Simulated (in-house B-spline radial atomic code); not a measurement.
# Au¹⁰⁺: excited configurations

Wanted: excitation energies of Au¹⁰⁺ as differences of total energies (ΔSCF).

Program: in-house B-spline radial atomic code version 1. Level of theory: Dirac-Hartree-Fock, average of configuration, Fermi nucleus, basis-set limit. These are calculated values, not measurements, unless marked.

**1. What is computed**

| Property | Result |
| --- | --- |
| element | gold (Z = 79) |
| charge | +10 |
| electrons | 69 |
| configuration | [Xe] 4f14 5d1 |
| Hamiltonian | Dirac-Coulomb |
| nucleus | Fermi, rms radius 5.437 fm |

The outer shells:

[Xe] 4f14 5d1
```
[Xe] core
4f [↑↓][↑↓][↑↓][↑↓][↑↓][↑↓][↑↓]
5d [↑ ][  ][  ][  ][  ]
```

The boxes draw the filling by Hund's rule, which heavy ions in jj coupling don't follow; these runs average over all states of the configuration.

Settings of the run:

```ini
Z = 79
electrons = 69.0
configuration = [Xe] 4f14 5d1
hamiltonian = dirac
method = hf
spin_polarised = False
nucleus = fermi
rms_radius = 5.4371
mass_number = 197
atomic_mass = 196.966570103
speed_of_light = 137.035999084
```

This reference run was done before. Its total energy is -19009.036523 hartree, and its levels are (the highest eight at most):

```
orbital  occupation  energy (eV)  <r> (bohr)
  4d5/2           6      -531.70      0.4615
  5s1/2           2      -292.00      0.9011
  4f5/2           6      -278.47      0.4850
  4f7/2           8      -274.47      0.4913
  5p1/2           2      -246.94      0.9518
  5p3/2           4      -227.04       1.020
  5d3/2         0.4      -167.76       1.172
  5d5/2         0.6      -165.03       1.195
```

**2. [Xe] 4f13 5d1 9d1**

The settings differ from step 1 so:

```diff
@@ -2,3 +2,3 @@
 electrons = 69.0
-configuration = [Xe] 4f14 5d1
+configuration = [Xe] 4f13 5d1 9d1
 hamiltonian = dirac
```

From the run's result record (rounded, not every field):

```text
{
  "status": "converged",
  "iterations": 12,
  "energy [hartree]": {"total": -19000.2599072, "kinetic": 21813.4543118, "nuclear": -47333.1250953, "coulomb": 6867.84965084, "exact_exchange": -348.438774564},
  "breit [hartree]": {"gaunt": 24.24518, "retardation": -2.571076, "frequency_dependence": -0.4669078},
  "qed [hartree]": {"self_energy": 18.07813, "uehling": -3.662676, "wichmann_kroll": 0.1600487},
  "recoil [hartree]": 0.03205938,
  "total_with_corrections [hartree]": -18964.4451471,
  "orbitals [hartree, bohr; first row names the columns]": [
    ["name", "occ", "eps", "<r>"],
    ["1s1/2", 2.0, -2993.8813, 0.016867],
    ["2s1/2", 2.0, -540.01154, 0.070425],
    ["2p1/2", 2.0, -517.09322, 0.058059],
    ["2p3/2", 4.0, -449.52595, 0.066568],
    ["3s1/2", 2.0, -135.89779, 0.18291],
    ["3p1/2", 2.0, -125.65777, 0.17347],
    ["3p3/2", 4.0, -110.53617, 0.18896],
    ["3d3/2", 4.0, -93.757628, 0.16489],
    ["3d5/2", 6.0, -90.539749, 0.16963],
    ["4s1/2", 2.0, -36.771157, 0.40551],
    ["4p1/2", 2.0, -32.354413, 0.40822],
    ["4p3/2", 4.0, -28.652935, 0.43978],
    ["4d3/2", 4.0, -21.401978, 0.44791],
    ["4d5/2", 6.0, -20.700143, 0.45844],
    ["5s1/2", 2.0, -11.570995, 0.88583],
    ["5p1/2", 2.0, -9.8762777, 0.93223],
    ["5p3/2", 4.0, -9.1023856, 0.99664],
    ["4f5/2", 5.5714, -11.421654, 0.47595],
    ["4f7/2", 7.4286, -11.270817, 0.4818],
    ["5d3/2", 0.4, -6.8382132, 1.1352],
    ["5d5/2", 0.6, -6.7262916, 1.157],
    ["9d3/2", 0.4, -1.1445656, 7.0405],
    ["9d5/2", 0.6, -1.137828, 7.0862]
  ],
  "sum_r [bohr^k]": {"-1": 599.1989, "1": 33.70143, "2": 73.66076},
  "energy_minus_base [hartree]": 8.77661558,
  "energy_minus_base_with_corrections [hartree]": 8.78535256
}
```

It took 1.9 s on 1 thread, shared host.

energy_minus_base is the energy less that of the reference run.

**3. Run with [Kr] 4d10 4f14 5s2 5p5 5d1 8d1**

The settings differ from step 2 so:

```diff
@@ -2,3 +2,3 @@
 electrons = 69.0
-configuration = [Xe] 4f13 5d1 9d1
+configuration = [Kr] 4d10 4f14 5s2 5p5 5d1 8d1
 hamiltonian = dirac
```

Result record:

```text
{
  "status": "converged",
  "iterations": 12,
  "energy [hartree]": {"total": -19001.993227, "kinetic": 21813.309208, "nuclear": -47367.6868348, "coulomb": 6902.0911618, "exact_exchange": -349.706762071},
  "breit [hartree]": {"gaunt": 24.22589, "retardation": -2.567868, "frequency_dependence": -0.4661337},
  "qed [hartree]": {"self_energy": 18.07485, "uehling": -3.662347, "wichmann_kroll": 0.1600331},
  "recoil [hartree]": 0.03204121,
  "total_with_corrections [hartree]": -18966.1967545,
  "orbitals [hartree, bohr; first row names the columns]": [
    ["name", "occ", "eps", "<r>"],
    ["1s1/2", 2.0, -2993.4193, 0.016867],
    ["2s1/2", 2.0, -539.46634, 0.07042],
    ["2p1/2", 2.0, -516.56268, 0.058055],
    ["2p3/2", 4.0, -448.98383, 0.066563],
    ["3s1/2", 2.0, -135.27217, 0.18291],
    ["3p1/2", 2.0, -125.03581, 0.17347],
    ["3p3/2", 4.0, -109.91217, 0.18898],
    ["3d3/2", 4.0, -93.148564, 0.1649],
    ["3d5/2", 6.0, -89.928455, 0.16964],
    ["4s1/2", 2.0, -36.241052, 0.40656],
    ["4p1/2", 2.0, -31.831489, 0.40983],
    ["4p3/2", 4.0, -28.157053, 0.4419],
    ["4d3/2", 4.0, -20.937682, 0.4502],
    ["4d5/2", 6.0, -20.243567, 0.46096],
    ["4f5/2", 6.0, -10.933607, 0.48297],
    ["4f7/2", 8.0, -10.786151, 0.48917],
    ["5s1/2", 2.0, -11.270811, 0.89345],
    ["5p1/2", 1.6667, -9.6596409, 0.94136],
    ["5p3/2", 3.3333, -8.9121323, 1.0064],
    ["5d3/2", 0.4, -6.6513852, 1.1522],
    ["5d5/2", 0.6, -6.542846, 1.1741],
    ["8d3/2", 0.4, -1.5426639, 5.2005],
    ["8d5/2", 0.6, -1.5324435, 5.2397]
  ],
  "sum_r [bohr^k]": {"-1": 599.6364, "1": 31.58111, "2": 47.91383},
  "energy_minus_base [hartree]": 7.04329579,
  "energy_minus_base_with_corrections [hartree]": 7.03374508
}
```

It took 2 s on 1 thread, shared host.

**4. [Kr] 4d10 4f14 5s2 5p5 5d1 8f1**

The settings differ from step 3 so:

```diff
@@ -2,3 +2,3 @@
 electrons = 69.0
-configuration = [Kr] 4d10 4f14 5s2 5p5 5d1 8d1
+configuration = [Kr] 4d10 4f14 5s2 5p5 5d1 8f1
 hamiltonian = dirac
```

Result record:

```text
{
  "status": "converged",
  "iterations": 10,
  "energy [hartree]": {"total": -19001.7018073, "kinetic": 21813.0039851, "nuclear": -47365.0559991, "coulomb": 6900.05497146, "exact_exchange": -349.704764828},
  "breit [hartree]": {"gaunt": 24.22546, "retardation": -2.567797, "frequency_dependence": -0.4661327},
  "qed [hartree]": {"self_energy": 18.07485, "uehling": -3.662349, "wichmann_kroll": 0.1600332},
  "recoil [hartree]": 0.03204066,
  "total_with_corrections [hartree]": -18965.9056965,
  "orbitals [hartree, bohr; first row names the columns]": [
    ["name", "occ", "eps", "<r>"],
    ["1s1/2", 2.0, -2993.4527, 0.016867],
    ["2s1/2", 2.0, -539.4985, 0.07042],
    ["2p1/2", 2.0, -516.59517, 0.058055],
    ["2p3/2", 4.0, -449.01606, 0.066563],
    ["3s1/2", 2.0, -135.30168, 0.18291],
    ["3p1/2", 2.0, -125.06551, 0.17347],
    ["3p3/2", 4.0, -109.94171, 0.18898],
    ["3d3/2", 4.0, -93.178446, 0.1649],
    ["3d5/2", 6.0, -89.958262, 0.16964],
    ["4s1/2", 2.0, -36.270476, 0.40656],
    ["4p1/2", 2.0, -31.860901, 0.40983],
    ["4p3/2", 4.0, -28.186562, 0.4419],
    ["4d3/2", 4.0, -20.967051, 0.45021],
    ["4d5/2", 6.0, -20.272942, 0.46096],
    ["4f5/2", 6.0, -10.963337, 0.48295],
    ["4f7/2", 8.0, -10.81589, 0.48915],
    ["5s1/2", 2.0, -11.299614, 0.89347],
    ["5p1/2", 1.6667, -9.6884475, 0.94139],
    ["5p3/2", 3.3333, -8.9409993, 1.0064],
    ["5d3/2", 0.4, -6.6996658, 1.148],
    ["5d5/2", 0.6, -6.5920145, 1.1693],
    ["8f5/2", 0.42857, -1.2245047, 6.2138],
    ["8f7/2", 0.57143, -1.2219344, 6.2284]
  ],
  "sum_r [bohr^k]": {"-1": 599.6031, "1": 32.57464, "2": 60.99339},
  "energy_minus_base [hartree]": 7.33471551,
  "energy_minus_base_with_corrections [hartree]": 7.32480314
}
```

It took 1.7 s on 1 thread, shared host.

**5. Run with [Kr] 4d9 4f14 5s2 5p6 5d1 5f1**

The settings differ from step 4 so:

```diff
@@ -2,3 +2,3 @@
 electrons = 69.0
-configuration = [Kr] 4d10 4f14 5s2 5p5 5d1 8f1
+configuration = [Kr] 4d9 4f14 5s2 5p6 5d1 5f1
 hamiltonian = dirac
```

Result record:

```text
{
  "status": "converged",
  "iterations": 10,
  "energy [hartree]": {"total": -18993.333875, "kinetic": 21805.7739816, "nuclear": -47347.3316257, "coulomb": 6895.82949619, "exact_exchange": -347.605727033},
  "breit [hartree]": {"gaunt": 24.21723, "retardation": -2.566662, "frequency_dependence": -0.4668476},
  "qed [hartree]": {"self_energy": 18.07818, "uehling": -3.662822, "wichmann_kroll": 0.160055},
  "recoil [hartree]": 0.03207258,
  "total_with_corrections [hartree]": -18957.5426727,
  "orbitals [hartree, bohr; first row names the columns]": [
    ["name", "occ", "eps", "<r>"],
    ["1s1/2", 2.0, -2993.7058, 0.016867],
    ["2s1/2", 2.0, -539.76288, 0.070416],
    ["2p1/2", 2.0, -516.86459, 0.058051],
    ["2p3/2", 4.0, -449.28124, 0.066557],
    ["3s1/2", 2.0, -135.46332, 0.18286],
    ["3p1/2", 2.0, -125.23617, 0.17341],
    ["3p3/2", 4.0, -110.10259, 0.1889],
    ["3d3/2", 4.0, -93.347065, 0.16501],
    ["3d5/2", 6.0, -90.123959, 0.16976],
    ["4s1/2", 2.0, -36.268884, 0.40553],
    ["4p1/2", 2.0, -31.836236, 0.40824],
    ["4p3/2", 4.0, -28.137904, 0.43987],
    ["4d3/2", 3.6, -20.972223, 0.44765],
    ["4d5/2", 5.4, -20.272183, 0.45814],
    ["4f5/2", 6.0, -10.921833, 0.47654],
    ["4f7/2", 8.0, -10.771218, 0.48241],
    ["5s1/2", 2.0, -11.115755, 0.88789],
    ["5p1/2", 2.0, -9.4277379, 0.9354],
    ["5p3/2", 4.0, -8.6599291, 1.001],
    ["5d3/2", 0.4, -6.4236219, 1.1422],
    ["5d5/2", 0.6, -6.3147927, 1.1645],
    ["5f5/2", 0.42857, -3.8659638, 1.589],
    ["5f7/2", 0.57143, -3.8552332, 1.5971]
  ],
  "sum_r [bohr^k]": {"-1": 599.3788, "1": 28.29451, "2": 20.84392},
  "energy_minus_base [hartree]": 15.7026478,
  "energy_minus_base_with_corrections [hartree]": 15.6878269
}
```

It took 1.6 s on 1 thread, shared host.

**6. [Kr] 4d9 4f14 5s2 5p6 5d1 6s1**

The settings differ from step 5 so:

```diff
@@ -2,3 +2,3 @@
 electrons = 69.0
-configuration = [Kr] 4d9 4f14 5s2 5p6 5d1 5f1
+configuration = [Kr] 4d9 4f14 5s2 5p6 5d1 6s1
 hamiltonian = dirac
```

Result record:

```text
{
  "status": "converged",
  "iterations": 10,
  "energy [hartree]": {"total": -18994.3786244, "kinetic": 21807.7105583, "nuclear": -47347.0252612, "coulomb": 6892.52972881, "exact_exchange": -347.593650327},
  "breit [hartree]": {"gaunt": 24.22154, "retardation": -2.567139, "frequency_dependence": -0.4667939},
  "qed [hartree]": {"self_energy": 18.08232, "uehling": -3.663626, "wichmann_kroll": 0.1600889},
  "recoil [hartree]": 0.03207168,
  "total_with_corrections [hartree]": -18958.5801599,
  "orbitals [hartree, bohr; first row names the columns]": [
    ["name", "occ", "eps", "<r>"],
    ["1s1/2", 2.0, -2993.7309, 0.016867],
    ["2s1/2", 2.0, -539.80653, 0.070417],
    ["2p1/2", 2.0, -516.90306, 0.058052],
    ["2p3/2", 4.0, -449.32183, 0.066558],
    ["3s1/2", 2.0, -135.52109, 0.18286],
    ["3p1/2", 2.0, -125.29016, 0.17341],
    ["3p3/2", 4.0, -110.15696, 0.1889],
    ["3d3/2", 4.0, -93.39908, 0.16501],
    ["3d5/2", 6.0, -90.176248, 0.16976],
    ["4s1/2", 2.0, -36.32532, 0.40544],
    ["4p1/2", 2.0, -31.88756, 0.40822],
    ["4p3/2", 4.0, -28.188551, 0.43987],
    ["4d3/2", 3.6, -21.02127, 0.44764],
    ["4d5/2", 5.4, -20.321115, 0.45813],
    ["4f5/2", 6.0, -10.969175, 0.47651],
    ["4f7/2", 8.0, -10.818436, 0.48237],
    ["5s1/2", 2.0, -11.176413, 0.8864],
    ["5p1/2", 2.0, -9.4747153, 0.93465],
    ["5p3/2", 4.0, -8.7050734, 1.0007],
    ["5d3/2", 0.4, -6.4565947, 1.1402],
    ["5d5/2", 0.6, -6.3473985, 1.1624],
    ["6s1/2", 1.0, -4.9033731, 1.7364]
  ],
  "sum_r [bohr^k]": {"-1": 599.3749, "1": 28.42868, "2": 21.29781},
  "energy_minus_base [hartree]": 14.6578984,
  "energy_minus_base_with_corrections [hartree]": 14.6503397
}
```

It took 1.5 s on 1 thread, shared host.

**7. [Kr] 4d10 4f14 5s2 5p5 5d1 7s1**

The settings differ from step 6 so:

```diff
@@ -2,3 +2,3 @@
 electrons = 69.0
-configuration = [Kr] 4d9 4f14 5s2 5p6 5d1 6s1
+configuration = [Kr] 4d10 4f14 5s2 5p5 5d1 7s1
 hamiltonian = dirac
```

Result record:

```text
{
  "status": "converged",
  "iterations": 10,
  "energy [hartree]": {"total": -19003.3833612, "kinetic": 21815.0348666, "nuclear": -47381.9685532, "coulomb": 6913.28876605, "exact_exchange": -349.738440706},
  "breit [hartree]": {"gaunt": 24.22704, "retardation": -2.567967, "frequency_dependence": -0.4660969},
  "qed [hartree]": {"self_energy": 18.07655, "uehling": -3.662684, "wichmann_kroll": 0.1600473},
  "recoil [hartree]": 0.0320442,
  "total_with_corrections [hartree]": -18967.5844288,
  "orbitals [hartree, bohr; first row names the columns]": [
    ["name", "occ", "eps", "<r>"],
    ["1s1/2", 2.0, -2993.2472, 0.016867],
    ["2s1/2", 2.0, -539.29941, 0.07042],
    ["2p1/2", 2.0, -516.39416, 0.058055],
    ["2p3/2", 4.0, -448.81574, 0.066564],
    ["3s1/2", 2.0, -135.10751, 0.18291],
    ["3p1/2", 2.0, -124.86978, 0.17347],
    ["3p3/2", 4.0, -109.74622, 0.18898],
    ["3d3/2", 4.0, -92.982079, 0.1649],
    ["3d5/2", 6.0, -89.762001, 0.16964],
    ["4s1/2", 2.0, -36.078685, 0.40654],
    ["4p1/2", 2.0, -31.667122, 0.40985],
    ["4p3/2", 4.0, -27.993, 0.44192],
    ["4d3/2", 4.0, -20.773115, 0.45025],
    ["4d5/2", 6.0, -20.079104, 0.46101],
    ["4f5/2", 6.0, -10.769531, 0.48311],
    ["4f7/2", 8.0, -10.622127, 0.48931],
    ["5s1/2", 2.0, -11.117031, 0.89351],
    ["5p1/2", 1.6667, -9.5034279, 0.94211],
    ["5p3/2", 3.3333, -8.757468, 1.0075],
    ["5d3/2", 0.4, -6.5184724, 1.1501],
    ["5d5/2", 0.6, -6.41143, 1.1716],
    ["7s1/2", 1.0, -2.9049523, 2.8843]
  ],
  "sum_r [bohr^k]": {"-1": 599.8172, "1": 29.24654, "2": 26.63562},
  "energy_minus_base [hartree]": 5.65316159,
  "energy_minus_base_with_corrections [hartree]": 5.64607085
}
```

It took 1.5 s on 1 thread, shared host.

**8. The excitation energies**

| net move | configuration | energy above the reference (eV) | with Breit, QED, recoil (eV) | largest <r> (bohr) |
| --- | --- | --- | --- | --- |
| 5p → 7s | [Kr] 4d10 4f14 5s2 5p5 5d1 7s1 | 153.83 | 153.64 | 2.88 |
| 5p → 8d | [Kr] 4d10 4f14 5s2 5p5 5d1 8d1 | 191.66 | 191.40 | 5.24 |
| 5p → 8f | [Kr] 4d10 4f14 5s2 5p5 5d1 8f1 | 199.59 | 199.32 | 6.23 |
| 4f → 9d | [Xe] 4f13 5d1 9d1 | 238.82 | 239.06 | 7.09 |
| 4d → 6s | [Kr] 4d9 4f14 5s2 5p6 5d1 6s1 | 398.86 | 398.66 | 1.74 |
| 4d → 5f | [Kr] 4d9 4f14 5s2 5p6 5d1 5f1 | 427.29 | 426.89 | 1.60 |

Quantum defects of the promoted electron, δ = n − ζ/√(−2ε) with ζ = 11 and ε its orbital energy in hartree:

| promotion | δ |
| --- | --- |
| 5p → 7s | 2.436 |
| 5p → 8d | 1.725 |
| 5p → 8f | 0.967 |
| 4f → 9d | 1.717 |
| 4d → 6s | 2.487 |

At the bottom stands 5p → 7s (153.83 eV), at the top 4d → 5f (427.29 eV). 5 of them lie more than 2 % above the ionisation threshold that Koopmans' theorem gives (165.03 eV), where such states can decay by emitting an electron. Two partly filled shells share a symmetry and can mix in the average, which may lower the energy, for: 5p → 8d; 4f → 9d; 4d → 6s; 4d → 5f. These are averages over configurations, without correlation, not spectroscopic levels.
